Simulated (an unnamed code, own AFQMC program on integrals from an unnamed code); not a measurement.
# The fluorine atom (doublet): AFQMC on the coupled-cluster ladder, cc-pVQZ

Aim: compute the fluorine atom (doublet) with auxiliary-field quantum Monte Carlo on the same integrals as coupled cluster, and set the energies side by side.

Computed with the unnamed code, Gaussian basis, and an in-house AFQMC program on its integrals; all values are calculated. Level: cc-pVQZ, frozen cores.

To be run: PBE (unrestricted); r2SCAN (unrestricted); PBE0 (unrestricted); B3LYP (unrestricted); wB97M-V (unrestricted); B2PLYP (unrestricted); CCSD(T) on UHF; CCSDT(Q) on UHF; Phaseless AFQMC, CISD trial on UHF; Phaseless AFQMC, single-determinant trial on UHF.

1 further run of the same task is left out (it didn't finish).

### 1 The atom

A free atom, in its lowest state of this spin that the program finds.

1 atom, charge 0, spin multiplicity 2.

### 2 PBE (unrestricted)

The input, in.yaml:

```yaml
crystal:
  periodic: [false, false, false]
  atoms:
    - {symbol: F, position_ang: [0.000000, 0.000000, 0.000000]}
basis:
  gaussian: {orbitals: cc-pVQZ}
magnetization: {spin_polarized: true, initial_magnetization: 1}
hamiltonian: {xc: {name: PBE}}
output: {orbitals: {seedname: orbitals}}
```

Started as:

```bash
dft run in.yaml --threads 1 --pin off --events-out ev --progress --plain --max-ram 8192MiB --backend cpu
```

Standard output:

```text
Functional definition: PBE
  name "PBE"
  cite "Perdew, Burke & Ernzerhof, Phys. Rev. Lett. 77, 3865 (1996) doi:10.1103/PhysRevLett.77.3865"
  parent pbe
  parameter kappa = 0.804
  parameter beta = 0.06672455060314922
  exchange = pbe_x(kappa = kappa, mu = beta*pi^2/3)
  correlation = pbe_c(beta = beta)
184 factors; their error is unknown
mean field evaluation 1: about -2712.0642 eV, gradient 8.7e0 eV
mean field evaluation 2: about -2712.1133 eV, gradient 6.2e0 eV
mean field evaluation 4: about -2712.2069 eV, gradient 3.1e-2 eV
mean field evaluation 8: about -2712.2008 eV, gradient 7.2e-4 eV
mean field evaluation 16: about -2712.2008 eV, gradient 1.4e-2 eV
mean field -2712.20084851 eV, -99.6715427870 hartree, gradient 4.0e-5 eV, S^2 0.751330; 2 other end points of the search recorded, 0 dependent functions left out
reference -2712.20085656 eV, -99.6715430828 hartree; 5, 4 occupied and 50, 51 virtual orbitals, 184 factors
Total energy: -2712.20085656 eV, -99.6715430828 hartree
```

Run time: 0.42 s. Hardware: 1 thread of AMD EPYC 7R13 (Zen 3), shared host.

From the report: ⟨S²⟩ of the determinant 0.751 (pure doublet: 0.75).

### 3 r2SCAN (unrestricted)

in.yaml: that of step 2 with these lines changed.

```diff
@@ -7,3 +7,2 @@
 magnetization: {spin_polarized: true, initial_magnetization: 1}
-hamiltonian: {xc: {name: PBE}}
-output: {orbitals: {seedname: orbitals}}
+hamiltonian: {xc: {name: r2SCAN}}
```

The command is unchanged.

Standard output:

```text
Functional definition: r2SCAN
  name "r2SCAN"
  cite "Furness, Kaplan, Ning, Perdew & Sun, J. Phys. Chem. Lett. 11, 8208 (2020) doi:10.1021/acs.jpclett.0c02405"
  cite "Furness, Kaplan, Ning, Perdew & Sun, J. Phys. Chem. Lett. 11, 9248 (2020) doi:10.1021/acs.jpclett.0c03077"
  parent r2scan
  parameter k0 = 0.174
  parameter k1 = 0.065
  parameter a1 = 4.9479
  exchange = r2scan_x(k0 = k0, k1 = k1, a1 = a1)
  correlation = r2scan_c
184 factors; their error is unknown
mean field evaluation 1: about -2713.6339 eV, gradient 9.5e0 eV
mean field evaluation 2: about -2713.7405 eV, gradient 4.9e0 eV
mean field evaluation 4: about -2713.7967 eV, gradient 3.9e-2 eV
mean field evaluation 8: about -2713.7911 eV, gradient 1.0e-3 eV
mean field -2713.79114075 eV, -99.7299849489 hartree, gradient 1.1e-5 eV, S^2 0.752376; 0 other end points of the search recorded, 0 dependent functions left out
reference -2713.79114284 eV, -99.7299850255 hartree; 5, 4 occupied and 50, 51 virtual orbitals, 184 factors
Total energy: -2713.79114284 eV, -99.7299850255 hartree
```

Run time: 0.54 s. Hardware: 1 thread of AMD EPYC 7R13 (Zen 3), shared host.

From the report: ⟨S²⟩ of the determinant 0.752 (pure doublet: 0.75).

### 4 PBE0 (unrestricted)

in.yaml: that of step 3 with these lines changed.

```diff
@@ -7,2 +7,3 @@
 magnetization: {spin_polarized: true, initial_magnetization: 1}
-hamiltonian: {xc: {name: r2SCAN}}
+hamiltonian: {xc: {name: PBE0}}
+output: {orbitals: {seedname: orbitals}}
```

Same command.

Standard output:

```text
Functional definition: PBE0
  name "PBE0"
  cite "Adamo & Barone, J. Chem. Phys. 110, 6158 (1999) doi:10.1063/1.478522"
  cite "Perdew, Burke & Ernzerhof, Phys. Rev. Lett. 77, 3865 (1996) doi:10.1103/PhysRevLett.77.3865"
  parent pbe
  parameter a = 0.25
  parameter kappa = 0.804
  parameter beta = 0.06672455060314922
  exchange = (1 - a)*pbe_x(kappa = kappa, mu = beta*pi^2/3) + a*exact_x
  correlation = pbe_c(beta = beta)
193 factors; their error is unknown
mean field evaluation 1: about -2712.2807 eV, gradient 7.7e0 eV
mean field evaluation 2: about -2712.3757 eV, gradient 2.4e0 eV
mean field evaluation 4: about -2712.3900 eV, gradient 5.6e-2 eV
mean field evaluation 8: about -2712.3868 eV, gradient 1.6e-3 eV
mean field -2712.38683776 eV, -99.6783777657 hartree, gradient 8.3e-6 eV, S^2 0.751726; 0 other end points of the search recorded, 0 dependent functions left out
reference -2712.38684409 eV, -99.6783779985 hartree; 5, 4 occupied and 50, 51 virtual orbitals, 193 factors
Total energy: -2712.38684409 eV, -99.6783779985 hartree
```

Run time: 0.25 s. Hardware: 1 thread of AMD EPYC 7R13 (Zen 3), shared host.

From the report: ⟨S²⟩ of the determinant 0.752 (pure doublet: 0.75).

### 5 B3LYP (unrestricted)

in.yaml: that of step 4 with these lines changed.

```diff
@@ -7,3 +7,2 @@
 magnetization: {spin_polarized: true, initial_magnetization: 1}
-hamiltonian: {xc: {name: PBE0}}
-output: {orbitals: {seedname: orbitals}}
+hamiltonian: {xc: {name: B3LYP}}
```

Launched as before.

Standard output:

```text
Functional definition: B3LYP
  name "B3LYP"
  cite "Stephens, Devlin, Chabalowski & Frisch, J. Phys. Chem. 98, 11623 (1994) doi:10.1021/j100096a001"
  cite "Becke, Phys. Rev. A 38, 3098 (1988) doi:10.1103/PhysRevA.38.3098"
  cite "Lee, Yang & Parr, Phys. Rev. B 37, 785 (1988) doi:10.1103/PhysRevB.37.785"
  cite "Vosko, Wilk & Nusair, Can. J. Phys. 58, 1200 (1980) doi:10.1139/p80-159"
  parameter a0 = 0.2
  parameter ax = 0.72
  parameter ac = 0.81
  exchange = (1 - a0 - ax)*slater_x + ax*b88_x + a0*exact_x
  correlation = (1 - ac)*vwn_rpa_c + ac*lyp_c
184 factors; their error is unknown
mean field evaluation 1: about -2714.8437 eV, gradient 7.8e0 eV
mean field evaluation 2: about -2714.9217 eV, gradient 3.6e0 eV
mean field evaluation 4: about -2714.9525 eV, gradient 4.4e-2 eV
mean field evaluation 8: about -2714.9486 eV, gradient 1.4e-3 eV
mean field -2714.94863161 eV, -99.7725219536 hartree, gradient 5.0e-6 eV, S^2 0.751555; 0 other end points of the search recorded, 0 dependent functions left out
reference -2714.94870542 eV, -99.7725246660 hartree; 5, 4 occupied and 50, 51 virtual orbitals, 184 factors
Total energy: -2714.94870542 eV, -99.7725246660 hartree
```

It took 0.27 s on 1 thread of AMD EPYC 7R13 (Zen 3), shared host.

From the report: ⟨S²⟩ of the determinant 0.752 (pure doublet: 0.75).

### 6 wB97M-V (unrestricted)

in.yaml: that of step 5 with these lines changed.

```diff
@@ -7,2 +7,3 @@
 magnetization: {spin_polarized: true, initial_magnetization: 1}
-hamiltonian: {xc: {name: B3LYP}}
+hamiltonian: {xc: {name: wB97M-V}}
+output: {orbitals: {seedname: orbitals}}
```

Launched as before.

Standard output:

```text
Functional definition: wB97M-V
  name "wB97M-V"
  cite "Mardirossian & Head-Gordon, J. Chem. Phys. 144, 214110 (2016) doi:10.1063/1.4952647"
  cite "Becke, J. Chem. Phys. 107, 8554 (1997) doi:10.1063/1.475007"
  cite "Vydrov & Van Voorhis, J. Chem. Phys. 133, 244103 (2010) doi:10.1063/1.3521275"
  # Of w^i u^j: cxij and so on, Table III.
  parameter omega = 0.3/bohr
  parameter cx = 0.15
  parameter cx01 = 1.007
  parameter cx10 = 0.259
  parameter css00 = 0.443
  parameter css04 = -1.437
  parameter css10 = -4.535
  parameter css20 = -3.390
  parameter css43 = 4.278
  parameter cos00 = 1.000
  parameter cos10 = 1.358
  parameter cos20 = 2.924
  parameter cos21 = -8.812
  parameter cos60 = -1.390
  parameter cos61 = 9.142
  parameter b = 6.0
  parameter c = 0.01
  gx(w, u) = 1 - cx + cx01*u + cx10*w
  gss(w, u) = css00 + css04*u^4 + css10*w + css20*w^2 + css43*w^4*u^3
  gos(w, u) = cos00 + cos10*w + (cos20 + cos21*u)*w^2 + (cos60 + cos61*u)*w^6
  exchange = spin_sum(e_x_unif_sr(omega)*gx(b97_w, b97_u_x)) + cx*exact_x_sr(omega) + exact_x_lr(omega)
  correlation = spin_sum(e_c_pw_mod_same_spin*gss(b97_w, b97_u_same))
      + integral(e_c_pw_mod_opposite_spin*gos(b97_w_opposite, b97_u_opposite)) + vv10(b, c)
184 factors; their error is unknown
27 factors; integrals over basis functions are off by at most 6.1e-5 eV
mean field evaluation 1: about -2714.1892 eV, gradient 6.7e0 eV
mean field evaluation 2: about -2714.2606 eV, gradient 1.2e0 eV
mean field evaluation 4: about -2714.2643 eV, gradient 6.9e-2 eV
mean field evaluation 8: about -2714.2606 eV, gradient 1.4e-3 eV
mean field -2714.26062811 eV, -99.7472382909 hartree, gradient 2.6e-5 eV, S^2 0.751678; 0 other end points of the search recorded, 0 dependent functions left out
reference -2714.26063786 eV, -99.7472386495 hartree; 5, 4 occupied and 50, 51 virtual orbitals, 184 factors
Total energy: -2714.26063786 eV, -99.7472386495 hartree
```

Run time: 0.64 s. Hardware: 1 thread of AMD EPYC 7R13 (Zen 3), shared host.

From the report: ⟨S²⟩ of the determinant 0.752 (pure doublet: 0.75).

### 7 B2PLYP (unrestricted)

The input, in.yaml:

```yaml
crystal:
  periodic: [false, false, false]
  atoms:
    - {symbol: F, position_ang: [0.000000, 0.000000, 0.000000]}
basis:
  gaussian: {orbitals: cc-pVQZ}
magnetization: {spin_polarized: true, initial_magnetization: 1}
hamiltonian: {xc: {name: B2PLYP}}
correlation: {electrons: outside_noble_gas}
```

Launched as before.

Standard output:

```text
Functional definition: B2PLYP
  name "B2PLYP"
  cite "Grimme, J. Chem. Phys. 124, 034108 (2006) doi:10.1063/1.2148954"
  cite "Becke, Phys. Rev. A 38, 3098 (1988) doi:10.1103/PhysRevA.38.3098"
  cite "Lee, Yang & Parr, Phys. Rev. B 37, 785 (1988) doi:10.1103/PhysRevB.37.785"
  parameter a = 0.53
  parameter c = 0.27
  exchange = (1 - a)*b88_x + a*exact_x
  correlation = (1 - c)*lyp_c + c*(mp2_os + mp2_ss)
339 factors; integrals over basis functions are off by at most 1.8e-4 eV
mean field evaluation 1: about -2711.7502 eV, gradient 7.5e0 eV
mean field evaluation 2: about -2711.7502 eV, gradient 7.5e0 eV
mean field evaluation 4: about -2711.8624 eV, gradient 1.9e-1 eV
mean field evaluation 8: about -2711.8626 eV, gradient 2.1e-3 eV
mean field -2711.86260261 eV, -99.6591124793 hartree, gradient 8.7e-7 eV, S^2 0.752331; 0 other end points of the search recorded, 0 dependent functions left out
1 core orbitals not correlated: weight in the atoms' cores, before any rotation towards them, 1.000 or more for the frozen orbitals, at most 0.000 for the correlated occupied ones
reference -2711.86265163 eV, -99.6591142808 hartree; 4, 3 occupied and 50, 51 virtual orbitals, 339 factors
second order -6.89363396 eV of doubles, -0.00000000 eV of singles
Total energy: -2713.72393280 eV, -99.7275151021 hartree
```

Wall time 0.42 s (1 thread of AMD EPYC 7R13 (Zen 3), shared host).

From the report: ⟨S²⟩ of the determinant 0.752 (pure doublet: 0.75).

### 8 CCSD(T) on UHF

The input, in.yaml:

```yaml
crystal:
  periodic: [false, false, false]
  atoms:
    - {symbol: F, position_ang: [0.000000, 0.000000, 0.000000]}
basis:
  gaussian: {orbitals: cc-pVQZ}
magnetization: {spin_polarized: true, initial_magnetization: 1}
correlation: {method: ccsd_t, electrons: outside_noble_gas, hamiltonian_folder: ham}
```

Started as:

```bash
dft run in.yaml --threads 1 --pin off --events-out ev --progress --plain --max-ram 24576MiB --backend cuda --devices 0, --max-vram 18GiB
```

Standard output:

```text
Functional definition: HF
  name "HF"
  cite "Fock, Z. Phys. 61, 126 (1930) doi:10.1007/BF01340294"
  parent pbe
  exchange = exact_x
  correlation = 0
339 factors; integrals over basis functions are off by at most 1.8e-4 eV
mean field evaluation 1: about -2704.9650 eV, gradient 9.4e0 eV
mean field evaluation 2: about -2704.9652 eV, gradient 9.4e0 eV
mean field evaluation 4: about -2705.1828 eV, gradient 9.9e-1 eV
mean field evaluation 8: about -2705.1865 eV, gradient 6.5e-4 eV
mean field evaluation 16: about -2705.1864 eV, gradient 7.5e-2 eV
mean field evaluation 32: about -2705.1822 eV, gradient 9.8e-1 eV
mean field evaluation 64: about -2705.1865 eV, gradient 1.9e-4 eV
mean field -2705.18649722 eV, -99.4137701317 hartree, gradient 1.7e-6 eV, S^2 0.753918; 4 other end points of the search recorded, 0 dependent functions left out
1 core orbitals not correlated: weight in the atoms' cores, before any rotation towards them, 1.000 or more for the frozen orbitals, at most 0.000 for the correlated occupied ones
reference -2705.18649722 eV, -99.4137701317 hartree; 4, 3 occupied and 50, 51 virtual orbitals, 339 factors
second order -6.02557428 eV of doubles, -0.00000000 eV of singles
cycle   1  -6.21972660 eV  change   -1.9e-1 eV  update   2.5e-2
cycle   2  -6.29897362 eV  change   -7.9e-2 eV  update   7.4e-3
cycle   3  -6.30992190 eV  change   -1.1e-2 eV  update   2.9e-3
cycle   4  -6.30832737 eV  change    1.6e-3 eV  update   1.1e-3
cycle   5  -6.30909722 eV  change   -7.7e-4 eV  update   3.1e-4
cycle   6  -6.30911487 eV  change   -1.8e-5 eV  update   6.3e-5
cycle   7  -6.30912410 eV  change   -9.2e-6 eV  update   1.5e-5
cycle   8  -6.30911982 eV  change    4.3e-6 eV  update   3.0e-6
perturbative correction -0.12604275 eV, -0.0046319855 hartree
Total energy: -2711.62165979 eV, -99.6502579942 hartree
```

Wall time 6 s (1 × NVIDIA H100 80GB HBM3 with 1 thread of AMD EPYC 7R13 (Zen 3), shared host).

From the report: ⟨S²⟩ of the determinant 0.754 (pure doublet: 0.75); correlation -6.4352 eV; T1 0.006; largest double amplitude 0.03.

This run also writes the integrals to the folder ham.

[end of part 1 of 2]
